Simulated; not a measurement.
# Ag5Pb2O6: elastic constants, part 2 of 3

This session takes Ag5Pb2O6 and sets out to find the equilibrium cell, tighten the relaxation for response calculations and compute the elastic constants.

DFT PBE, scalar-relativistic, plane waves, PAW.

## 4. Tight relaxation for the response runs, with the smearing for a metal

Response runs need a geometry at rest under their own mesh and occupations; hence this stricter relaxation.

File input.yaml:

```yaml
crystal:
  lattice:
    - [6.0550062056, 0.0, 0.0]
    - [-3.0275031028, 5.2437891941, 0.0]
    - [0.0, 0.0, 6.50495035]
  atoms:
    - { symbol: Ag, position: [0.0, 0.0, 0.2286084201] }
    - { symbol: Ag, position: [0.0, 0.0, 0.7713915799] }
    - { symbol: Ag, position: [0.5, 0.0, 0.0] }
    - { symbol: Ag, position: [0.0, 0.5, 0.0] }
    - { symbol: Ag, position: [0.5, 0.5, 0.0] }
    - { symbol: Pb, position: [0.6666666667, 0.3333333333, 0.5] }
    - { symbol: Pb, position: [0.3333333333, 0.6666666667, 0.5] }
    - { symbol: O, position: [0.6233984501, 0.0, 0.6931986642] }
    - { symbol: O, position: [0.0, 0.6233984501, 0.6931986642] }
    - { symbol: O, position: [0.3766015499, 0.3766015499, 0.6931986642] }
    - { symbol: O, position: [0.0, 0.3766015499, 0.3068013358] }
    - { symbol: O, position: [0.3766015499, 0.0, 0.3068013358] }
    - { symbol: O, position: [0.6233984501, 0.6233984501, 0.3068013358] }
basis:
  ecutwfc: 420
kpoints:
  mp_grid: { grid: [9, 9, 6] }
hamiltonian:
  xc: pbe
scf:
  occupations: { method: fermi_dirac, width: 0.15 }
output:
  forces: true
  stress: true
  eigenvalues: true
relax:
  adjacent_minimum: "off"
  f_tol: 0.001
  max_steps: 60
  cell: { stress_tol: 0.01 }
```

On the command line:

```sh
$ dft run input.yaml --threads 4 --pin off --max-ram 10240MiB --backend cpu --events-out ev --progress --plain --runs-dir out
```

Log:

```text
Warning: RAYON_NUM_THREADS=4 ignored (pool sized by the plan → 4); use --threads N
band count auto-derived: 98 (N_el = 159.0; filled up to band 80; 96 by the electrons, moments and atoms)
Engine: dft, aarch64-unknown-linux-gnu
Pseudopotentials: kind: paw
Pseudopotential: Ag, paw, valence charge 19, recommended cutoff 420 eV (normal), Ag.paw
Pseudopotential: Pb, paw, valence charge 14, recommended cutoff 420 eV (normal), Pb.paw
Pseudopotential: O, paw, valence charge 6, recommended cutoff 420 eV (normal), O.paw
Functional definition: PBE
  parameter kappa = 0.804
  parameter beta = 0.06672455060314922
  exchange = pbe_x(kappa = kappa, mu = beta*pi^2/3)
  correlation = pbe_c(beta = beta)
Crystal: 13 atoms, lattice volume = 206.540 Å³
Basis set: ecut = 420 eV, 3999 PW (Γ), exchange–correlation on 90×90×90 points (8 copies of the dense FFT grid, shifted against one another)
Bands: 98, of which v1, the nominal top of the filled ones, is band 80 counted from 1 (79 counted from 0)
Symmetry: 12 space group operations
Space group: P-31m (ITA 162), of the structure as read, at distance tolerance 5.9e-5 Å
k-points: 62 of 486
Non-local potential: Ag, projectors of the file, l = 0: 3, l = 1: 2, l = 2: 2, l = 3: 1
Non-local potential: Pb, projectors of the file, l = 0: 2, l = 1: 2, l = 2: 2, l = 3: 2
Non-local potential: O, projectors of the file, l = 0: 2, l = 1: 2, l = 2: 1
PAW form: soft (Blöchl's): semilocal exchange-correlation on the pseudo side does not see the compensation charge
PAW one-centre angular grid: Ag, 590 points (default); XC on 64 Gauss nodes
PAW one-centre angular grid: Pb, 590 points (default); XC on 64 Gauss nodes
PAW one-centre angular grid: O, 110 points (default); XC on 64 Gauss nodes
Initial density: superposition of atomic densities (neutral atoms: chi_scale 0, normalization atom), corrected by the library's trained network
Initial wavefunctions: pseudopotential atomic-orbital guess
Functional: x = pbe(κ = 0.804, μ = 0.2195149727645171), c = pbe(β = 0.06672455060314922)
SCF iter   1: F=—  HF=-65161.445388 eV  |F-HF|=—  |Δ(HF+E_count)|=         —  Δρ=2.90e-3  dr2=1.57e-2  ethr=1.77e-3  ⟨swp⟩=5.9  Hψ=22669  notcnv=0  defer=50
preconditioner: auto → LDOS  [metal: Δε(μ)=0.047 eV  Ē_g=12.691 eV  σ=0.150 eV  W_gap=0.08  n_scr=70 (ndim 8)  ℏωp=28.2 eV  f_vac=0.026  D(μ)=1.50/eV (n_scr^D=2)  β→1.0]
SCF iter   2: F=—  HF=-65161.450242 eV  |F-HF|=—  |Δ(HF+E_count)|=   4.85e-3  Δρ=2.32e-3  dr2=1.68e-2  ethr=9.84e-6  ⟨swp⟩=2.1  Hψ=11236  notcnv=0  defer=56
SCF iter   3: F=—  HF=-65161.445515 eV  |F-HF|=—  |Δ(HF+E_count)|=   4.73e-3  Δρ=5.04e-4  dr2=7.43e-4  ethr=9.84e-6  ⟨swp⟩=2.0  Hψ=8348  notcnv=0  defer=56
SCF iter   4: F=—  HF=-65161.445315 eV  |F-HF|=—  |Δ(HF+E_count)|=   2.00e-4  Δρ=1.38e-4  dr2=3.42e-5  ethr=4.67e-7  ⟨swp⟩=2.0  Hψ=9761  notcnv=0  defer=56
SCF iter   5: F=—  HF=-65161.445311 eV  |F-HF|=—  |Δ(HF+E_count)|=   4.02e-6  Δρ=3.64e-5  dr2=2.50e-6  ethr=2.15e-8  ⟨swp⟩=2.0  Hψ=8690  notcnv=0  defer=56
SCF iter   6: F=—  HF=-65161.445311 eV  |F-HF|=—  |Δ(HF+E_count)|=   9.14e-8  Δρ=9.34e-6  dr2=1.36e-7  ethr=1.57e-9  ⟨swp⟩=2.0  Hψ=9784  notcnv=0  defer=56
SCF iter   7: F=-65161.445311 eV  HF=-65161.445311 eV  |F-HF|=2.98e-10  |Δ(HF+E_count)|=   6.07e-8  Δρ=2.79e-6  dr2=1.40e-8  ethr=6.29e-11  ⟨swp⟩=10.4  Hψ=28525  notcnv=0
SCF 1 converged in 7 iterations: F = -65161.445311 eV  dr2 = 1.40e-8
relax step   1: F+E_penalty+E_count = -65161.44531111 eV  Δ(F+E_penalty+E_count) = +0.000e0 eV  max|allowed force component| = 2.092e-2 eV/Å  Δτ_max = 0.0000 Å  P = +0.069 GPa  Ω = 206.540 Å³  (7 SCF iters, dr2 threshold 1.00e-7 eV, accepted)
Crystal: 13 atoms, lattice volume = 206.710 Å³
Initial density: handed on by an earlier stage of this run
Initial wavefunctions: those handed on with the density
iter 1 solved again at ethr=6.46e-8 eV; its pass at ethr=3.10e-3 eV (dr2=1.03e-4 eV) is discarded
SCF iter   1: F=—  HF=-65161.445128 eV  |F-HF|=—  |Δ(HF+E_count)|=         —  Δρ=2.49e-4  dr2=9.80e-5  ethr=6.46e-8  ⟨swp⟩=2.2  Hψ=22027  notcnv=0
preconditioner: auto → LDOS  [metal: Δε(μ)=0.046 eV  Ē_g=12.691 eV  σ=0.150 eV  W_gap=0.08  n_scr=70 (ndim 8)  ℏωp=28.2 eV  f_vac=0.024  D(μ)=1.52/eV (n_scr^D=2)  β→1.0]
SCF iter   2: F=—  HF=-65161.445065 eV  |F-HF|=—  |Δ(HF+E_count)|=   6.25e-5  Δρ=1.81e-4  dr2=7.54e-5  ethr=6.17e-8  ⟨swp⟩=2.0  Hψ=10152  notcnv=0
SCF iter   3: F=—  HF=-65161.445040 eV  |F-HF|=—  |Δ(HF+E_count)|=   2.56e-5  Δρ=5.94e-5  dr2=7.39e-6  ethr=4.74e-8  ⟨swp⟩=2.0  Hψ=10140  notcnv=0
SCF iter   4: F=—  HF=-65161.445125 eV  |F-HF|=—  |Δ(HF+E_count)|=   8.55e-5  Δρ=1.15e-5  dr2=2.03e-7  ethr=4.65e-9  ⟨swp⟩=2.0  Hψ=10077  notcnv=0
SCF iter   5: F=-65161.445125 eV  HF=-65161.445125 eV  |F-HF|=6.07e-9  |Δ(HF+E_count)|=   4.55e-8  Δρ=2.14e-6  dr2=9.02e-9  ethr=1.72e-11  ⟨swp⟩=6.9  Hψ=24679  notcnv=0
SCF 2 converged in 5 iterations: F = -65161.445125 eV  dr2 = 9.02e-9
relax step   2: F+E_penalty+E_count = -65161.44512520 eV  Δ(F+E_penalty+E_count) = +1.859e-4 eV  max|allowed force component| = 4.419e-3 eV/Å  Δτ_max = 0.0023 Å  P = -0.025 GPa  Ω = 206.710 Å³  energy of the carried Pulay correction = -4.036e-4 eV  (5 SCF iters, dr2 threshold 2.73e-8 eV, accepted)
Crystal: 13 atoms, lattice volume = 206.648 Å³
iter 1 solved again at ethr=2.31e-8 eV; its pass at ethr=3.10e-3 eV (dr2=3.67e-5 eV) is discarded
SCF iter   1: F=—  HF=-65161.445304 eV  |F-HF|=—  |Δ(HF+E_count)|=         —  Δρ=1.45e-4  dr2=3.54e-5  ethr=2.31e-8  ⟨swp⟩=3.0  Hψ=22281  notcnv=0
preconditioner: auto → LDOS  [metal: Δε(μ)=0.047 eV  Ē_g=12.692 eV  σ=0.150 eV  W_gap=0.08  n_scr=70 (ndim 8)  ℏωp=28.2 eV  f_vac=0.024  D(μ)=1.52/eV (n_scr^D=2)  β→1.0]
SCF iter   2: F=—  HF=-65161.445261 eV  |F-HF|=—  |Δ(HF+E_count)|=   4.25e-5  Δρ=9.69e-5  dr2=4.80e-5  ethr=2.22e-8  ⟨swp⟩=2.0  Hψ=10179  notcnv=0
SCF iter   3: F=—  HF=-65161.445226 eV  |F-HF|=—  |Δ(HF+E_count)|=   3.51e-5  Δρ=2.71e-5  dr2=2.44e-6  ethr=2.22e-8  ⟨swp⟩=2.0  Hψ=10141  notcnv=0
SCF iter   4: F=—  HF=-65161.445314 eV  |F-HF|=—  |Δ(HF+E_count)|=   8.75e-5  Δρ=9.32e-6  dr2=1.61e-7  ethr=1.53e-9  ⟨swp⟩=2.0  Hψ=10125  notcnv=0
SCF iter   5: F=-65161.445314 eV  HF=-65161.445314 eV  |F-HF|=1.67e-9  |Δ(HF+E_count)|=   4.35e-8  Δρ=1.40e-6  dr2=2.86e-9  ethr=6.28e-12  ⟨swp⟩=4.2  Hψ=28241  notcnv=0
SCF 3 converged in 5 iterations: F = -65161.445314 eV  dr2 = 2.86e-9
relax step   3: F+E_penalty+E_count = -65161.44531355 eV  Δ(F+E_penalty+E_count) = -1.884e-4 eV  max|allowed force component| = 2.729e-3 eV/Å  Δτ_max = 0.0012 Å  P = +0.012 GPa  Ω = 206.648 Å³  energy of the carried Pulay correction = -2.562e-4 eV  (5 SCF iters, dr2 threshold 9.99e-9 eV, accepted)
Crystal: 13 atoms, lattice volume = 206.702 Å³
iter 1 solved again at ethr=4.47e-8 eV; its pass at ethr=3.10e-3 eV (dr2=7.11e-5 eV) is discarded
SCF iter   1: F=—  HF=-65161.445205 eV  |F-HF|=—  |Δ(HF+E_count)|=         —  Δρ=1.21e-4  dr2=7.84e-5  ethr=4.47e-8  ⟨swp⟩=2.0  Hψ=20476  notcnv=0
preconditioner: auto → LDOS  [metal: Δε(μ)=0.047 eV  Ē_g=12.690 eV  σ=0.150 eV  W_gap=0.08  n_scr=70 (ndim 8)  ℏωp=28.2 eV  f_vac=0.024  D(μ)=1.52/eV (n_scr^D=2)  β→1.0]
SCF iter   2: F=—  HF=-65161.445177 eV  |F-HF|=—  |Δ(HF+E_count)|=   2.74e-5  Δρ=1.77e-4  dr2=1.70e-4  ethr=4.47e-8  ⟨swp⟩=2.3  Hψ=10263  notcnv=0
SCF iter   3: F=—  HF=-65161.445105 eV  |F-HF|=—  |Δ(HF+E_count)|=   7.23e-5  Δρ=2.70e-5  dr2=1.33e-6  ethr=4.47e-8  ⟨swp⟩=2.0  Hψ=10142  notcnv=0
SCF iter   4: F=—  HF=-65161.445192 eV  |F-HF|=—  |Δ(HF+E_count)|=   8.70e-5  Δρ=1.07e-5  dr2=1.92e-7  ethr=8.39e-10  ⟨swp⟩=2.0  Hψ=10913  notcnv=0
SCF iter   5: F=—  HF=-65161.445192 eV  |F-HF|=—  |Δ(HF+E_count)|=   5.21e-8  Δρ=1.89e-6  dr2=6.36e-9  ethr=1.21e-10  ⟨swp⟩=2.0  Hψ=10195  notcnv=0
SCF iter   6: F=-65161.445192 eV  HF=-65161.445192 eV  |F-HF|=2.04e-10  |Δ(HF+E_count)|=   1.21e-9  Δρ=4.19e-7  dr2=2.82e-10  ethr=1.00e-12  ⟨swp⟩=4.1  Hψ=27790  notcnv=0
SCF 4 converged in 6 iterations: F = -65161.445192 eV  dr2 = 2.82e-10
relax step   4: F+E_penalty+E_count = -65161.44519194 eV  Δ(F+E_penalty+E_count) = +1.216e-4 eV  max|allowed force component| = 1.537e-4 eV/Å  Δτ_max = 0.0021 Å  P = -0.006 GPa  Ω = 206.702 Å³  energy of the carried Pulay correction = -3.842e-4 eV  (6 SCF iters, dr2 threshold 4.65e-10 eV, accepted)
Initial wavefunctions: pseudopotential atomic-orbital guess (no wavefunctions were taken with the density)
iter 1 solved again at ethr=6.48e-8 eV; its pass at ethr=3.10e-3 eV (dr2=1.03e-4 eV) is discarded
SCF iter   1: F=—  HF=-65161.445529 eV  |F-HF|=—  |Δ(HF+E_count)|=         —  Δρ=2.25e-5  dr2=3.31e-8  ethr=6.48e-8  ⟨swp⟩=4.0  Hψ=39614  notcnv=0
SCF iter   2: F=—  HF=-65161.445551 eV  |F-HF|=—  |Δ(HF+E_count)|=   2.26e-5  Δρ=3.14e-6  dr2=1.83e-8  ethr=2.08e-11  ⟨swp⟩=3.0  Hψ=13868  notcnv=0
SCF iter   3: F=—  HF=-65161.445551 eV  |F-HF|=—  |Δ(HF+E_count)|=   9.82e-9  Δρ=1.86e-6  dr2=5.68e-9  ethr=1.15e-11  ⟨swp⟩=2.0  Hψ=10648  notcnv=0
SCF iter   4: F=—  HF=-65161.445551 eV  |F-HF|=—  |Δ(HF+E_count)|=   5.57e-9  Δρ=5.71e-7  dr2=6.24e-10  ethr=3.57e-12  ⟨swp⟩=2.0  Hψ=8181  notcnv=0
SCF iter   5: F=—  HF=-65161.445551 eV  |F-HF|=—  |Δ(HF+E_count)|=  4.07e-10  Δρ=1.25e-7  dr2=2.71e-11  ethr=1.00e-12  ⟨swp⟩=1.0  Hψ=6076  notcnv=0
SCF iter   6: F=-65161.445551 eV  HF=-65161.445551 eV  |F-HF|=0.00e0  |Δ(HF+E_count)|=  4.37e-11  Δρ=1.72e-8  dr2=4.75e-13  ethr=1.00e-12  ⟨swp⟩=8.0  Hψ=29077  notcnv=0
SCF 5 converged in 6 iterations: F = -65161.445551 eV  dr2 = 4.75e-13
relax step   5: F+E_penalty+E_count = -65161.44555145 eV  Δ(F+E_penalty+E_count) = -3.595e-4 eV  max|allowed force component| = 1.461e-4 eV/Å  Δτ_max = 0.0000 Å  P = -0.003 GPa  Ω = 206.702 Å³  stress off target by 4.69e-3 GPa  SCF on the basis re-selected at this cell (its energy is not comparable with the rows above)  (6 SCF iters)
basis re-selected at this cell: Δ(F+E_penalty+E_count) = -3.595e-4 eV, ΔP = +0.003 GPa vs the last step (what re-selecting the basis moved, of the pressure what is left beyond the Pulay correction that the steps carried, after the strain that the cell walked since its last selection, with what the two solves' SCF thresholds leave and, on support functions, any second-order correction that the steps lacked; it is no measure of the basis error at this ecutwfc). This SCF's stress stands 4.69e-3 GPa from its target on what of the cell is left free (relax.cell.stress_tol is 1.00e-2 GPa) and its largest allowed force component is 1.46e-4 eV/Å (relax.f_tol is 1.00e-3 eV/Å): within both
SCF converged after 6 iterations
Free energy (F): -65161.445551 eV
Harris-Foulkes:  -65161.445551 eV  (|F-HF|=0.00e0)
Internal energy: -65161.329312 eV  (E = F + TS)
E sigma→0 (E₀):  -65161.387432 eV
Entropy (-TS):   -0.116239 eV (-8.941 meV/atom)
Fermi energy:    11.013825 eV
--- Per-component energies (eV) ---
  E_band       = -1657.929876
  E_kinetic    = 4253.053137
  E_local      = -17671.524496  (includes V_loc(G=0)·N_el)
  E_nonlocal   = 1406.080785
  E_hartree    = 7655.035744
  E_xc         = -1793.598494
  E_vxc        = -1985.172620  (∫ρ·V_xc dr)
  E_paw        = -41288.084755  (= ΣΔE_a)
  E_vpaw       = -2970.453846  (= ΣTr[D̂ρ^β])
  E_aug_tail   = 0.015615  (compensation charges beyond the density's cutoff)
  E_ewald      = -17722.306849
  E_smearing   = -0.116239  (= −TS)
  E_closure    = -0.000000  (closes the sum)
  Σ components = -65161.445551   (vs F -65161.445551, Δ=0.00e0)
--- Forces (eV/Å), atoms counted from 1 ---
  atom   1  Ag    -0.00000000    -0.00000000    -0.00003284
  atom   2  Ag     0.00000000     0.00000000     0.00003284
  atom   3  Ag     0.00000000    -0.00000000     0.00000000
  atom   4  Ag     0.00000000     0.00000000     0.00000000
  atom   5  Ag     0.00000000     0.00000000    -0.00000000
  atom   6  Pb    -0.00000000     0.00000000    -0.00000000
  atom   7  Pb    -0.00000000    -0.00000000     0.00000000
  atom   8  O     -0.00000039     0.00000000     0.00014610
  atom   9  O      0.00000020    -0.00000034     0.00014610
  atom  10  O      0.00000020     0.00000034     0.00014610
  atom  11  O     -0.00000020     0.00000034    -0.00014610
  atom  12  O      0.00000039    -0.00000000    -0.00014610
  atom  13  O     -0.00000020    -0.00000034    -0.00014610
  max |Σ_I F_I| component: 7.52e-18 eV/Å
--- Stress (GPa, compression-positive) ---
       -0.001943       0.000000      -0.000000
        0.000000      -0.001943      -0.000000
       -0.000000      -0.000000      -0.004685
  P = ⅓ Tr σ = -0.0029 GPa (-0.029 kbar)
--- Band table (eV; the first three rows and the last of 62) ---
  k-point 0: bands = ["-80.2762", "-80.2720", "-80.2720", "-79.6085", "-79.6065", "-43.8144", "-43.7975", "-43.7975", "-43.7927", "-43.7619", "-43.7619", "-43.7284", "-43.7284", "-43.7198", "-43.2203", "-43.1865", "-43.0817", "-43.0817", "-43.0790", "-43.0790", "-7.8634", "-7.5961", "-7.5961", "-7.4415", "-7.4415", "-6.9903", "-5.5156", "-5.4553", "-5.4553", "-5.4217", "-5.4217", "-5.3891", "-5.1457", "-5.1457", "-4.4638", "-4.4638", "2.3597", "2.9742", "5.1049", "5.1049", "5.2270", "5.7572", "6.0981", "6.0981", "6.0999", "6.3639", "6.3639", "6.3885", "6.3885", "6.9398", "6.9981", "7.0573", "7.0573", "7.2332", "7.2332", "7.4928", "7.5239", "7.5239", "7.6728", "7.6728", "7.7494", "7.7885", "7.8665", "7.8665", "8.0118", "8.1598", "8.1598", "8.4710", "8.5365", "8.5365", "8.7105", "8.7105", "9.1319", "9.2055", "9.2338", "9.2338", "9.7801", "9.7801", "10.1252", "10.1252", "11.6933", "13.3509", "13.5777", "13.9968", "15.1994", "15.1994", "15.4400", "15.5787", "16.3839", "16.3839", "17.5901", "17.8956", "17.8956", "18.3897", "18.3897", "18.7224", "20.7621", "21.1262"]
  k-point 1: bands = ["-80.2762", "-80.2720", "-80.2720", "-79.6085", "-79.6065", "-43.8145", "-43.7975", "-43.7975", "-43.7927", "-43.7619", "-43.7619", "-43.7284", "-43.7284", "-43.7198", "-43.2196", "-43.1873", "-43.0816", "-43.0816", "-43.0790", "-43.0790", "-7.8400", "-7.6205", "-7.6205", "-7.4140", "-7.4140", "-7.0219", "-5.5143", "-5.4552", "-5.4552", "-5.4218", "-5.4218", "-5.3893", "-5.1378", "-5.1378", "-4.4781", "-4.4781", "2.3384", "3.0632", "5.1882", "5.1882", "5.3614", "5.7858", "5.9275", "5.9275", "6.0992", "6.2324", "6.2324", "6.5519", "6.7408", "6.7408", "7.0237", "7.0237", "7.0838", "7.1842", "7.1842", "7.4317", "7.4317", "7.5622", "7.6305", "7.6775", "7.6775", "7.7895", "7.8999", "7.8999", "7.9069", "8.1186", "8.1186", "8.3686", "8.3686", "8.4557", "8.8950", "8.8950", "9.0139", "9.3095", "9.3095", "9.4923", "9.7721", "9.7721", "10.1238", "10.1238", "11.8959", "12.9204", "13.9350", "13.9852", "15.1186", "15.1186", "15.3895", "15.6016", "16.4235", "16.4235", "17.8146", "17.8146", "18.0053", "18.2996", "18.2996", "18.8409", "20.1509", "20.9846"]
  k-point 2: bands = ["-80.2762", "-80.2720", "-80.2720", "-79.6084", "-79.6066", "-43.8145", "-43.7975", "-43.7975", "-43.7927", "-43.7619", "-43.7619", "-43.7284", "-43.7284", "-43.7198", "-43.2180", "-43.1888", "-43.0815", "-43.0815", "-43.0791", "-43.0791", "-7.7873", "-7.6559", "-7.6559", "-7.3726", "-7.3726", "-7.0910", "-5.5116", "-5.4551", "-5.4551", "-5.4219", "-5.4219", "-5.3896", "-5.1207", "-5.1207", "-4.5080", "-4.5080", "2.2981", "3.2672", "5.3634", "5.3634", "5.7054", "5.8047", "5.8047", "5.8374", "6.0542", "6.1013", "6.2015", "6.2015", "6.6442", "6.6442", "7.0696", "7.0696", "7.1366", "7.1437", "7.1437", "7.2835", "7.4014", "7.4603", "7.4603", "7.6589", "7.6761", "7.6761", "7.9785", "7.9785", "8.0571", "8.0884", "8.0884", "8.2963", "8.2963", "8.4440", "8.8678", "8.8678", "8.8759", "9.4255", "9.4255", "9.7674", "9.7674", "9.9368", "10.1877", "10.1877", "12.2996", "12.4792", "13.7793", "14.3151", "14.9639", "14.9639", "15.2930", "15.8067", "16.5219", "16.5219", "17.5633", "17.5633", "18.2212", "18.2212", "18.7913", "19.1323", "19.4235", "20.9833"]
  k-point 61: bands = ["-80.2741", "-80.2741", "-80.2720", "-79.6085", "-79.6065", "-43.7954", "-43.7954", "-43.7947", "-43.7852", "-43.7852", "-43.7589", "-43.7343", "-43.7268", "-43.7268", "-43.2195", "-43.1873", "-43.0817", "-43.0817", "-43.0790", "-43.0790", "-7.8521", "-7.6515", "-7.6515", "-7.2903", "-7.2903", "-7.0893", "-5.5356", "-5.4899", "-5.4813", "-5.4813", "-5.3862", "-5.3862", "-5.3365", "-4.8315", "-4.8315", "-4.2930", "2.7414", "2.7414", "5.2827", "5.2827", "5.3372", "5.8583", "5.8583", "5.9891", "6.3514", "6.3514", "6.4194", "6.4579", "6.7613", "6.7613", "6.7819", "6.9304", "6.9304", "7.0074", "7.0074", "7.1716", "7.2893", "7.5951", "7.5951", "7.7947", "7.7947", "7.9186", "7.9378", "7.9378", "7.9395", "8.1454", "8.3369", "8.3369", "8.5344", "8.5344", "8.6958", "8.6958", "8.9425", "9.2116", "9.3208", "9.3208", "9.7649", "9.7649", "9.9654", "11.6205", "11.6205", "11.7419", "13.0302", "13.0302", "14.7347", "16.5210", "16.5210", "16.5986", "16.9097", "16.9097", "17.0549", "17.8374", "17.8374", "18.8046", "19.3941", "19.4465", "19.4465", "21.0169"]
--- Relaxed structure (4 steps of the walk, 4 accepted, 1 SCFs on fresh bases) ---
  F+E_penalty+E_count = -65161.44555145 eV   max|allowed force component| = 1.461e-4 eV/Å   (the final SCF, on the basis selected at the relaxed cell)
  cell:  # Å, volume = 206.7021 Å³
    - [6.0584336493007225, -1.479613916059784e-34, 1.7295042663276582e-32]
    - [-3.0292168246503612, 5.246757447436888, -7.508514007993181e-33]
    - [1.829763865318926e-32, 8.477670418466067e-34, 6.502698813040793]
  atoms:
    - { symbol: Ag, position: [1.558173901853665e-21, 3.180912276486275e-21, 0.22877230684610056] }
    - { symbol: Ag, position: [1.558173901851826e-21, 3.180912276486348e-21, 0.7712276931538993] }
    - { symbol: Ag, position: [0.5, 3.18091227648631e-21, -6.4105152712095225e-21] }
    - { symbol: Ag, position: [-5.551115123125783e-17, 0.4999999999999999, -6.4105152712095255e-21] }
    - { symbol: Ag, position: [0.49999999999999994, 0.4999999999999999, -6.410515271209543e-21] }
    - { symbol: Pb, position: [0.6666666666666667, 0.33333333333333326, 0.5] }
    - { symbol: Pb, position: [0.33333333333333326, 0.6666666666666666, 0.5] }
    - { symbol: O, position: [0.6238387032033287, 3.18091227648625e-21, 0.6934731164494332] }
    - { symbol: O, position: [-2.150448050882544e-33, 0.6238387032033287, 0.6934731164494332] }
    - { symbol: O, position: [0.37616129679667104, 0.376161296796671, 0.6934731164494332] }
    - { symbol: O, position: [-5.551115123125783e-17, 0.376161296796671, 0.3065268835505666] }
    - { symbol: O, position: [0.3761612967966711, 3.1809122764863235e-21, 0.3065268835505666] }
    - { symbol: O, position: [0.6238387032033287, 0.6238387032033287, 0.3065268835505666] }
```

Run time: 96 s. Hardware: 4 threads of Arm Neoverse V2, shared host; peak memory 1.3 GiB.

Step by step:

| step | energy from step 1 (eV/cell) | largest force component (eV/Å) | pressure (GPa) | volume (Å³) |
| --- | --- | --- | --- | --- |
| 1 | 0.0000 | 0.0209 | 0.07 | 206.54 |
| 2 | 0.0002 | 0.0044 | -0.03 | 206.71 |
| 3 | 0.0000 | 0.0027 | 0.01 | 206.65 |
| 4 | 0.0001 | 0.0002 | -0.01 | 206.70 |
| 5 | -0.0002 | 0.0001 | 0.00 | 206.70 |

Step 1 is the start. Step 5 repeats the geometry before it on a plane-wave basis chosen anew for that cell, so its energy need not be comparable with the rows above.

|  | before | after | change |
| --- | --- | --- | --- |
| a (Å) | 6.055 | 6.058 | +0.1 % |
| b (Å) | 6.055 | 6.058 | +0.1 % |
| c (Å) | 6.505 | 6.503 | 0.0 % |
| volume (Å³/atom) | 15.89 | 15.90 | +0.1 % |
| shortest distance (Å) | 2.131 | 2.130 | -0.1 % |
| space group (0.01 Å) | P-31m | P-31m | same |

Forces and stress were held to the start's 12 operations: a distortion of lower symmetry was not tested.

(Part 2 of 3 ends here.)
